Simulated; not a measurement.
# Si: biaxial against axial strain, part 2 of 2

Aim: for Si, map the energy over biaxial and axial strain.

DFT LDA, scalar-relativistic, plane waves, PAW.

**17. p = 0.000, q = -0.040**

input.yaml

```yaml
crystal:
  lattice:
    - [3.8313174605, 0.0, 0.0]
    - [-1.9156587303, 3.3180182508, 0.0]
    - [0.0, 0.0, 6.0793171202]
  atoms:
    - { symbol: Si, position: [0.3333333333, 0.6666666667, 0.0630095] }
    - { symbol: Si, position: [0.6666666667, 0.3333333333, 0.5630095] }
    - { symbol: Si, position: [0.3333333333, 0.6666666667, 0.4369905] }
    - { symbol: Si, position: [0.6666666667, 0.3333333333, 0.9369905] }
basis:
  ecutwfc: 420
kpoints:
  mp_grid: { grid: [12, 12, 6] }
hamiltonian:
  xc: lda
scf:
  occupations: { method: gaussian, width: 0.03 }
output:
  forces: true
  stress: true
  eigenvalues: true
```

Started as:

```
> dft run input.yaml --threads 1 --pin off --max-ram 2560MiB --backend cpu --events-out ev --progress --plain --runs-dir out
```

The log of the run (excerpt; [...] marks lines left out):

```text
[...]
SCF converged after 6 iterations
Free energy (F): -2434.475331 eV
[...]
E sigma→0 (E₀):  -2434.475296 eV
Entropy (-TS):   -0.000070 eV (-0.018 meV/atom)
Fermi energy:    6.732844 eV
[...]
--- Forces (eV/Å), atoms counted from 1 ---
  atom   1  Si    -0.00000000     0.00000000    -0.54902890
  atom   2  Si     0.00000000    -0.00000000    -0.54902890
  atom   3  Si    -0.00000000     0.00000000     0.54902890
  atom   4  Si     0.00000000    -0.00000000     0.54902890
[...]
--- Stress (GPa, compression-positive) ---
       -1.387063       0.000000       0.000000
        0.000000      -1.387063       0.000000
        0.000000       0.000000       9.278147
  P = ⅓ Tr σ = 2.1680 GPa (21.680 kbar)
--- Band table (eV; the first three rows and the last of 76) ---
  k-point 0: bands = ["-5.8045", "-3.1168", "-0.8154", "4.9031", "4.9031", "6.3754", "6.7195", "6.7195", "7.2788", "8.4017", "8.4017", "9.7209"]
[...]
```

It took 3.4 s on 1 thread of Intel Xeon Platinum 8488C (Sapphire Rapids), shared host; peak memory 0.37 GiB.

**18. Point p = 0.000, q = 0.040**

Edit input.yaml of step 17 so:

```diff
@@ -4,3 +4,3 @@
     - [-1.9156587303, 3.3180182508, 0.0]
-    - [0.0, 0.0, 6.0793171202]
+    - [0.0, 0.0, 6.5859268802]
   atoms:
```

Started as:

```
> dft run input.yaml --threads 1 --pin off --max-ram 2560MiB --backend cpu --events-out ev --progress --plain --runs-dir out
```

The log of the run (excerpt; [...] marks lines left out):

```text
Warning: RAYON_NUM_THREADS=1 ignored (pool sized by the plan → 1); use --threads N
[...]
[... 3 set-up lines as earlier in the session ...]
[...]
Crystal: 4 atoms, lattice volume = 83.723 Å³
Basis set: ecut = 420 eV, 1631 PW (Γ)
Bands: 12, of which v1, the nominal top of the filled ones, is band 8 counted from 1 (7 counted from 0)
[... 1 set-up line as earlier in the session ...]
[...]
  atom   3  Si    -0.00000000     0.00000000    -0.24704173
  atom   4  Si     0.00000000    -0.00000000    -0.24704173
[...]
--- Stress (GPa, compression-positive) ---
       -2.694069      -0.000000      -0.000000
       -0.000000      -2.694069       0.000000
       -0.000000       0.000000      -9.743257
  P = ⅓ Tr σ = -5.0438 GPa (-50.438 kbar)
--- Band table (eV; the first three rows and the last of 76) ---
  k-point 0: bands = ["-6.0900", "-4.1464", "-1.1445", "4.5683", "4.5683", "5.4375", "5.8284", "5.8284", "7.0478", "7.3364", "8.0297", "8.0297"]
[...]
```

Wall time 5.8 s (1 thread of Intel Xeon Platinum 8488C (Sapphire Rapids), shared host); peak memory 0.38 GiB.

**19. Point p = 0.040, q = -0.080**

Edit input.yaml of step 18 so:

```diff
@@ -2,5 +2,5 @@
   lattice:
-    - [3.8313174605, 0.0, 0.0]
-    - [-1.9156587303, 3.3180182508, 0.0]
-    - [0.0, 0.0, 6.5859268802]
+    - [3.9845701589, 0.0, 0.0]
+    - [-1.9922850795, 3.4507389808, 0.0]
+    - [0.0, 0.0, 5.8260122402]
   atoms:
```

Started as:

```
> dft run input.yaml --threads 1 --pin off --max-ram 2560MiB --backend cpu --events-out ev --progress --plain --runs-dir out
```

The log of the run (excerpt; [...] marks lines left out):

```text
[...]
SCF converged after 6 iterations
Free energy (F): -2433.929475 eV
[...]
E sigma→0 (E₀):  -2433.929418 eV
Entropy (-TS):   -0.000114 eV (-0.028 meV/atom)
Fermi energy:    6.153945 eV
[...]
--- Forces (eV/Å), atoms counted from 1 ---
  atom   1  Si     0.00000000     0.00000000    -1.84436566
  atom   2  Si    -0.00000000     0.00000000    -1.84436566
  atom   3  Si     0.00000000     0.00000000     1.84436566
  atom   4  Si    -0.00000000    -0.00000000     1.84436566
[...]
--- Stress (GPa, compression-positive) ---
       -9.773431      -0.000000      -0.000000
       -0.000000      -9.773431       0.000000
       -0.000000       0.000000      21.808052
  P = ⅓ Tr σ = 0.7537 GPa (7.537 kbar)
--- Band table (eV; the first three rows and the last of 76) ---
  k-point 0: bands = ["-5.9857", "-2.7482", "-1.1967", "4.1396", "4.1396", "5.9355", "5.9445", "6.4279", "6.4279", "7.5686", "7.5686", "9.0827"]
[...]
```

Wall time 3.1 s (1 thread of Intel Xeon Platinum 8488C (Sapphire Rapids), shared host); peak memory 0.37 GiB.

**20. Point p = 0.040, q = 0.000**

Edit input.yaml of step 19 so:

```diff
@@ -4,3 +4,3 @@
     - [-1.9922850795, 3.4507389808, 0.0]
-    - [0.0, 0.0, 5.8260122402]
+    - [0.0, 0.0, 6.3326220002]
   atoms:
```

Started as:

```
> dft run input.yaml --threads 1 --pin off --max-ram 2560MiB --backend cpu --events-out ev --progress --plain --runs-dir out
```

The log of the run (excerpt; [...] marks lines left out):

```text
[...]
SCF converged after 6 iterations
Free energy (F): -2434.281277 eV
[...]
E sigma→0 (E₀):  -2434.281277 eV
Fermi energy:    5.588982 eV
[...]
--- Forces (eV/Å), atoms counted from 1 ---
  atom   1  Si     0.00000000    -0.00000000    -0.34597274
  atom   2  Si     0.00000000     0.00000000    -0.34597274
  atom   3  Si    -0.00000000    -0.00000000     0.34597274
  atom   4  Si     0.00000000     0.00000000     0.34597274
[...]
--- Stress (GPa, compression-positive) ---
       -9.997576      -0.000000      -0.000000
       -0.000000      -9.997576       0.000000
       -0.000000       0.000000      -2.839146
  P = ⅓ Tr σ = -7.6114 GPa (-76.114 kbar)
--- Band table (eV; the first three rows and the last of 76) ---
  k-point 0: bands = ["-6.2245", "-3.8631", "-1.5119", "3.8445", "3.8445", "5.1370", "5.4496", "5.4496", "5.7496", "7.2214", "7.2214", "7.6798"]
[...]
```

Run time: 5.3 s. Hardware: 1 thread of Intel Xeon Platinum 8488C (Sapphire Rapids), shared host; peak memory 0.38 GiB.

**21. At p = 0.040, q = 0.080**

Edit input.yaml of step 20 so:

```diff
@@ -4,3 +4,3 @@
     - [-1.9922850795, 3.4507389808, 0.0]
-    - [0.0, 0.0, 6.3326220002]
+    - [0.0, 0.0, 6.8392317602]
   atoms:
```

Started as:

```
> dft run input.yaml --threads 1 --pin off --max-ram 2560MiB --backend cpu --events-out ev --progress --plain --runs-dir out
```

The log of the run (excerpt; [...] marks lines left out):

```text
Warning: RAYON_NUM_THREADS=1 ignored (pool sized by the plan → 1); use --threads N
[...]
[... 3 set-up lines as earlier in the session ...]
[...]
Crystal: 4 atoms, lattice volume = 94.037 Å³
Basis set: ecut = 420 eV, 1823 PW (Γ)
Bands: 12, of which v1, the nominal top of the filled ones, is band 8 counted from 1 (7 counted from 0)
[... 1 set-up line as earlier in the session ...]
[...]
  atom   3  Si    -0.00000000     0.00000000    -0.04528222
  atom   4  Si     0.00000000    -0.00000000    -0.04528222
[...]
--- Stress (GPa, compression-positive) ---
       -9.879110       0.000000       0.000000
       -0.000000      -9.879110       0.000000
        0.000000       0.000000     -14.716689
  P = ⅓ Tr σ = -11.4916 GPa (-114.916 kbar)
--- Band table (eV; the first three rows and the last of 76) ---
  k-point 0: bands = ["-6.4699", "-4.7599", "-1.7637", "3.5469", "3.5469", "4.3741", "4.6696", "4.6696", "5.5215", "5.6643", "6.8874", "6.8874"]
[...]
```

Run time: 5.3 s. Hardware: 1 thread of Intel Xeon Platinum 8488C (Sapphire Rapids), shared host; peak memory 0.39 GiB.

**22. p = 0.080, q = -0.040**

Edit input.yaml of step 21 so:

```diff
@@ -2,5 +2,5 @@
   lattice:
-    - [3.9845701589, 0.0, 0.0]
-    - [-1.9922850795, 3.4507389808, 0.0]
-    - [0.0, 0.0, 6.8392317602]
+    - [4.1378228574, 0.0, 0.0]
+    - [-2.0689114287, 3.5834597108, 0.0]
+    - [0.0, 0.0, 6.0793171202]
   atoms:
```

Started as:

```
> dft run input.yaml --threads 1 --pin off --max-ram 2560MiB --backend cpu --events-out ev --progress --plain --runs-dir out
```

The log of the run (excerpt; [...] marks lines left out):

```text
[...]
SCF converged after 6 iterations
Free energy (F): -2433.715044 eV
[...]
E sigma→0 (E₀):  -2433.714958 eV
Entropy (-TS):   -0.000171 eV (-0.043 meV/atom)
Fermi energy:    5.111986 eV
[...]
--- Forces (eV/Å), atoms counted from 1 ---
  atom   1  Si    -0.00000000     0.00000000    -1.11942880
  atom   2  Si    -0.00000000    -0.00000000    -1.11942880
  atom   3  Si     0.00000000     0.00000000     1.11942880
  atom   4  Si    -0.00000000    -0.00000000     1.11942880
[...]
--- Stress (GPa, compression-positive) ---
      -15.137700       0.000000      -0.000000
       -0.000000     -15.137700       0.000000
       -0.000000       0.000000       6.202300
  P = ⅓ Tr σ = -8.0244 GPa (-80.244 kbar)
--- Band table (eV; the first three rows and the last of 76) ---
  k-point 0: bands = ["-6.3838", "-3.5344", "-1.9217", "3.2002", "3.2002", "4.6158", "4.7182", "5.2138", "5.2138", "6.4878", "6.4878", "6.7621"]
[...]
```

It took 5.2 s on 1 thread of Intel Xeon Platinum 8488C (Sapphire Rapids), shared host; peak memory 0.38 GiB.

**23. At p = 0.080, q = 0.040**

Edit input.yaml of step 22 so:

```diff
@@ -4,3 +4,3 @@
     - [-2.0689114287, 3.5834597108, 0.0]
-    - [0.0, 0.0, 6.0793171202]
+    - [0.0, 0.0, 6.5859268802]
   atoms:
```

Started as:

```
> dft run input.yaml --threads 1 --pin off --max-ram 2560MiB --backend cpu --events-out ev --progress --plain --runs-dir out
```

The log of the run (excerpt; [...] marks lines left out):

```text
[...]
SCF converged after 6 iterations
Free energy (F): -2433.588758 eV
[...]
E sigma→0 (E₀):  -2433.588747 eV
Entropy (-TS):   -0.000024 eV (-0.006 meV/atom)
Fermi energy:    4.389739 eV
[...]
--- Forces (eV/Å), atoms counted from 1 ---
  atom   1  Si    -0.00000000    -0.00000000    -0.20847698
  atom   2  Si     0.00000000     0.00000000    -0.20847698
  atom   3  Si    -0.00000000    -0.00000000     0.20847698
  atom   4  Si     0.00000000     0.00000000     0.20847698
[...]
--- Stress (GPa, compression-positive) ---
      -14.363490       0.000000       0.000000
        0.000000     -14.363490       0.000000
        0.000000       0.000000      -9.610860
  P = ⅓ Tr σ = -12.7793 GPa (-127.793 kbar)
--- Band table (eV; the first three rows and the last of 76) ---
  k-point 0: bands = ["-6.5850", "-4.5054", "-2.1466", "2.9355", "2.9355", "4.0738", "4.3581", "4.3581", "4.4131", "5.3862", "6.1772", "6.1772"]
[...]
```

Wall time 4.6 s (1 thread of Intel Xeon Platinum 8488C (Sapphire Rapids), shared host); peak memory 0.39 GiB.

**24. p = -0.040, q = -0.040**

Edit input.yaml of step 23 so:

```diff
@@ -2,5 +2,5 @@
   lattice:
-    - [4.1378228574, 0.0, 0.0]
-    - [-2.0689114287, 3.5834597108, 0.0]
-    - [0.0, 0.0, 6.5859268802]
+    - [3.6780647621, 0.0, 0.0]
+    - [-1.8390323811, 3.1852975207, 0.0]
+    - [0.0, 0.0, 6.0793171202]
   atoms:
```

Started as:

```
> dft run input.yaml --threads 1 --pin off --max-ram 2560MiB --backend cpu --events-out ev --progress --plain --runs-dir out
```

The log of the run (excerpt; [...] marks lines left out):

```text
[...]
SCF converged after 6 iterations
Free energy (F): -2434.296825 eV
[...]
E sigma→0 (E₀):  -2434.296788 eV
Entropy (-TS):   -0.000074 eV (-0.018 meV/atom)
Fermi energy:    7.673294 eV
[...]
--- Forces (eV/Å), atoms counted from 1 ---
  atom   1  Si     0.00000000    -0.00000000     0.04357553
  atom   2  Si    -0.00000000     0.00000000     0.04357553
  atom   3  Si     0.00000000    -0.00000000    -0.04357553
  atom   4  Si    -0.00000000    -0.00000000    -0.04357553
[...]
--- Stress (GPa, compression-positive) ---
       11.809360       0.000000       0.000000
        0.000000      11.809360       0.000000
        0.000000       0.000000      12.205155
  P = ⅓ Tr σ = 11.9413 GPa (119.413 kbar)
--- Band table (eV; the first three rows and the last of 76) ---
  k-point 0: bands = ["-5.4794", "-2.8706", "-0.2643", "5.9518", "5.9518", "7.2338", "7.6615", "7.6615", "8.9030", "9.5302", "9.5302", "10.0433"]
[...]
```

Wall time 3.6 s (1 thread of Intel Xeon Platinum 8488C (Sapphire Rapids), shared host); peak memory 0.37 GiB.

**25. At p = -0.040, q = 0.040**

Edit input.yaml of step 24 so:

```diff
@@ -4,3 +4,3 @@
     - [-1.8390323811, 3.1852975207, 0.0]
-    - [0.0, 0.0, 6.0793171202]
+    - [0.0, 0.0, 6.5859268802]
   atoms:
```

Started as:

```
> dft run input.yaml --threads 1 --pin off --max-ram 2560MiB --backend cpu --events-out ev --progress --plain --runs-dir out
```

The log of the run (excerpt; [...] marks lines left out):

```text
[...]
SCF converged after 6 iterations
Free energy (F): -2434.318019 eV
[...]
E sigma→0 (E₀):  -2434.318019 eV
Fermi energy:    6.936424 eV
[...]
--- Forces (eV/Å), atoms counted from 1 ---
  atom   1  Si     0.00000000     0.00000000     0.76530329
  atom   2  Si    -0.00000000    -0.00000000     0.76530329
  atom   3  Si     0.00000000     0.00000000    -0.76530329
  atom   4  Si    -0.00000000    -0.00000000    -0.76530329
[...]
--- Stress (GPa, compression-positive) ---
        8.515736      -0.000000      -0.000000
       -0.000000       8.515736       0.000000
       -0.000000       0.000000      -8.616937
  P = ⅓ Tr σ = 2.8048 GPa (28.048 kbar)
--- Band table (eV; the first three rows and the last of 76) ---
  k-point 0: bands = ["-5.8105", "-3.9329", "-0.6445", "5.5787", "5.5787", "6.1303", "6.7529", "6.7529", "7.6771", "8.6438", "9.1246", "9.1246"]
[...]
```

Wall time 3 s (1 thread of Intel Xeon Platinum 8488C (Sapphire Rapids), shared host); peak memory 0.37 GiB.

**26. Point p = 0.040, q = -0.040**

Edit input.yaml of step 25 so:

```diff
@@ -2,5 +2,5 @@
   lattice:
-    - [3.6780647621, 0.0, 0.0]
-    - [-1.8390323811, 3.1852975207, 0.0]
-    - [0.0, 0.0, 6.5859268802]
+    - [3.9845701589, 0.0, 0.0]
+    - [-1.9922850795, 3.4507389808, 0.0]
+    - [0.0, 0.0, 6.0793171202]
   atoms:
```

Started as:

```
> dft run input.yaml --threads 1 --pin off --max-ram 2560MiB --backend cpu --events-out ev --progress --plain --runs-dir out
```

The log of the run (excerpt; [...] marks lines left out):

```text
[...]
SCF converged after 6 iterations
Free energy (F): -2434.237843 eV
[...]
E sigma→0 (E₀):  -2434.237807 eV
Entropy (-TS):   -0.000074 eV (-0.018 meV/atom)
Fermi energy:    5.889407 eV
[...]
--- Forces (eV/Å), atoms counted from 1 ---
  atom   1  Si    -0.00000000     0.00000000    -0.90964096
  atom   2  Si     0.00000000    -0.00000000    -0.90964096
  atom   3  Si     0.00000000     0.00000000     0.90964096
  atom   4  Si     0.00000000    -0.00000000     0.90964096
[...]
--- Stress (GPa, compression-positive) ---
       -9.947452      -0.000000       0.000000
       -0.000000      -9.947452       0.000000
        0.000000       0.000000       7.410936
  P = ⅓ Tr σ = -4.1613 GPa (-41.613 kbar)
--- Band table (eV; the first three rows and the last of 76) ---
  k-point 0: bands = ["-6.1041", "-3.3363", "-1.3654", "3.9937", "3.9937", "5.5327", "5.8521", "5.9110", "5.9110", "7.3933", "7.3933", "8.4143"]
[...]
```

Wall time 3.4 s (1 thread of Intel Xeon Platinum 8488C (Sapphire Rapids), shared host); peak memory 0.38 GiB.

**27. p = 0.040, q = 0.040**

Edit input.yaml of step 26 so:

```diff
@@ -4,3 +4,3 @@
     - [-1.9922850795, 3.4507389808, 0.0]
-    - [0.0, 0.0, 6.0793171202]
+    - [0.0, 0.0, 6.5859268802]
   atoms:
@@ -22 +22,5 @@
   eigenvalues: true
+  write_density: true
+  write_potential: true
+  elf: true
+  volumetric_format: npy
```

Started as:

```
> dft run input.yaml --threads 1 --pin off --max-ram 2560MiB --backend cpu --events-out ev --progress --plain --runs-dir out
```

The log of the run (excerpt; [...] marks lines left out):

```text
[...]
SCF converged after 6 iterations
Free energy (F): -2434.137342 eV
[...]
E sigma→0 (E₀):  -2434.137342 eV
Fermi energy:    5.296563 eV
[...]
--- Forces (eV/Å), atoms counted from 1 ---
  atom   1  Si    -0.00000000    -0.00000000    -0.05262459
  atom   2  Si     0.00000000     0.00000000    -0.05262459
  atom   3  Si    -0.00000000    -0.00000000     0.05262459
  atom   4  Si     0.00000000     0.00000000     0.05262459
[...]
--- Stress (GPa, compression-positive) ---
       -9.962628       0.000000       0.000000
       -0.000000      -9.962628       0.000000
        0.000000       0.000000      -9.949682
  P = ⅓ Tr σ = -9.9583 GPa (-99.583 kbar)
--- Band table (eV; the first three rows and the last of 76) ---
  k-point 0: bands = ["-6.3465", "-4.3355", "-1.6429", "3.6951", "3.6951", "4.7499", "5.0376", "5.0376", "5.6389", "6.6935", "7.0528", "7.0528"]
[...]
```

Wall time 5 s (1 thread of Intel Xeon Platinum 8488C (Sapphire Rapids), shared host); peak memory 0.39 GiB.

Density in a lattice plane of the grid's cell (edges 3.98 and 6.59 Å, at 0.333 of the third edge), which holds Si.

Ten even steps from '0' (0.03 e/Å³) to '9' (0.50 e/Å³):
```
43223577411576
32112356422565
10001246777753
10000135899742
00000124799642
10000135899742
10001246777753
32112356422565
43223577401576
54334578634786
43334456666665
33223333333333
12222111111111
11111000000000
01111000000000
11111000000000
12221111111111
33233333333333
43334456656665
54334578634786
```
Columns run along the first of these edges and rows up along the second, over one cell in 14 and 20 even steps from the bottom left corner. Atoms in the plane (fractional): Si at (0.67, 0.56), Si at (0.67, 0.94).

ELF in the same plane.

Ten even steps from ' ' (0.03) to '@' (0.94):
```
##**++++**%%%%**--==--==##%%
**==----++**##++--------**##
--::....::==******####****++
::      ..--++%%@@@@@@%%##==
..        ::++%%@@@@@@@@##==
::      ..--++%%@@@@@@@@##==
--::....::==**************++
**==----++**##++--------**##
##**++++**%%%%**--==--==##%%
%%##++**##%%%%%%++::--**%%%%
##**++**##%%%%%%**==++##%%%%
**++==++++******++==++++****
--========------::::::::----
::------::::..            ..
..::----::..                
::------::::..            ..
--========------::::::::----
**++==++++******++==++++****
##**++++##%%%%%%**==++##%%%%
%%##++**##%%%%%%++::--**%%%%
```
Columns run along the first of these edges and rows up along the second, over one cell in 14 and 20 even steps from the bottom left corner. Atoms in the plane (fractional): Si at (0.67, 0.56), Si at (0.67, 0.94).

Both are smooth fields of the valence electrons: close to the nuclei they are not physical.

Maxima of ELF outside the ion cores: 0.95 on the Si–Si line, 1.2 Å from Si.

**28. Results of the scan**

Energy above the undisturbed cell in meV/atom; points alike by symmetry are filled in, and a dash was not computed:

```
 p \ q  -0.080  -0.040  0.000  0.040  0.080
-0.080   359.7   250.6  209.0  215.6  254.6
-0.040   155.4    61.4   34.9   56.1  110.5
 0.000   100.7    16.8    0.0   30.6   93.7
 0.040   153.2    76.2   65.3  101.3  169.2
 0.080   279.3   206.9  199.7  238.4  308.3
```

Pressure in GPa:

```
 p \ q  -0.080  -0.040  0.000  0.040  0.080
-0.080    35.0    26.5   19.8   14.7   10.7
-0.040    18.9    11.9    6.7    2.8   -0.1
 0.000     7.9     2.2   -2.0   -5.0   -7.1
 0.040     0.8    -4.2   -7.6  -10.0  -11.5
 0.080    -3.8    -8.0  -10.9  -12.8  -13.9
```

Gap on the mesh in eV:

| p \ q | -0.080 | -0.040 | 0.000 | 0.040 | 0.080 |
| --- | --- | --- | --- | --- | --- |
| -0.080 | 0.00 | 0.00 | 0.00 | 0.08 | 0.00 |
| -0.040 | 0.00 | 0.03 | 0.30 | 0.37 | 0.22 |
| 0.000 | 0.00 | 0.03 | 0.31 | 0.51 | 0.43 |
| 0.040 | 0.00 | 0.00 | 0.28 | 0.52 | 0.51 |
| 0.080 | 0.00 | 0.00 | 0.00 | 0.06 | 0.30 |

Where the gap reads zero, the mesh chosen for the insulator is on the coarse side.

**29. What came out**

The summary covers parts 1 to 2.

| quantity | value |
| --- | --- |
| highest point | 359.7 meV/atom at (p, q) = (-0.080, -0.080) |
| lowest point away from the origin | 16.8 meV/atom at (0.000, -0.040) |

What this shows: No computed point lies below the origin. At |p| = |q| = 0.080, points where p and q have the same sign cost 334.0 meV/atom on average, those of opposite sign 266.9: stretching in the plane is cheaper with a contraction along z. The gap on the mesh runs from 0.00 to 0.52 eV over the map.
